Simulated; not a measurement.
# InPt: relaxation of the atoms with PBE

InPt:

```xyz
2
Lattice="1.5824 0.9136 4.3286 -1.5824 0.9136 4.3286 0.0000 -1.8272 4.3286" Properties=species:S:1:pos:R:3 pbc="T T T"
Pt    0.0000    0.0000    0.0000
In    0.0000    0.0000    6.4930
```

The cell comes from a database or a generator and needn't be the stable form of this composition.

- Program: an electronic-structure code
- Task: relaxation of the atoms
- Functional: PBE
- Potentials or basis: built-in PAW
- Cutoff: 420 eV (not typed: the program's choice for these potentials)
- k mesh: 10 × 10 × 10
- Occupations: fermi-dirac, width 0.05 eV
- Spin: no spin polarisation

```
Pressure after relaxing : -0.4 GPa
Band gap on the k mesh  : none (metal or under the smearing width)
```

Stress tensor (GPa, compression positive):
```
-0.62  0.00  0.00
 0.00 -0.62  0.00
 0.00  0.00  0.12
```

Final structure:
```yaml
crystal:
  lattice:
    - [1.58244, 0.91362, 4.32863]
    - [-1.58244, 0.91362, 4.32863]
    - [0.00000, -1.82725, 4.32863]
  atoms:
    - { symbol: Pt, position: [0.00000, 0.00000, 0.00000] }
    - { symbol: In, position: [0.50000, 0.50000, 0.50000] }
```

Levels at points of the mesh, in eV from the Fermi level:
| k point | band 12 | band 13 | band 14 | band 15 | band 16 | band 17 | band 18 | band 19 | band 20 |
| --- | --- | --- | --- | --- | --- | --- | --- | --- | --- |
| (0.00, 0.00, 0.00) | -2.83 | -2.83 | -2.01 | -2.01 | -1.26 | 3.01 | 10.39 | 10.39 | 11.28 |
| (0.00, 0.00, -0.50) | -4.16 | -3.71 | -2.83 | -0.96 | 0.39 | 3.34 | 4.67 | 8.31 | 8.95 |
| (0.00, -0.50, -0.50) | -3.27 | -2.68 | -2.27 | -0.94 | -0.48 | 0.84 | 3.48 | 5.19 | 9.90 |
| (-0.50, -0.50, -0.50) | -3.57 | -3.00 | -3.00 | -2.17 | -2.17 | 10.92 | 11.60 | 12.21 | 12.21 |

Wall time 3 s on 2 threads of Arm Neoverse V1, with other jobs on the host, peak memory 0.38 GiB.

Caveat: the relaxation stopped at its first step, so nothing moved; the thresholds are loose for stress. The run has no spin-orbit coupling, so splittings on Pt are missing.
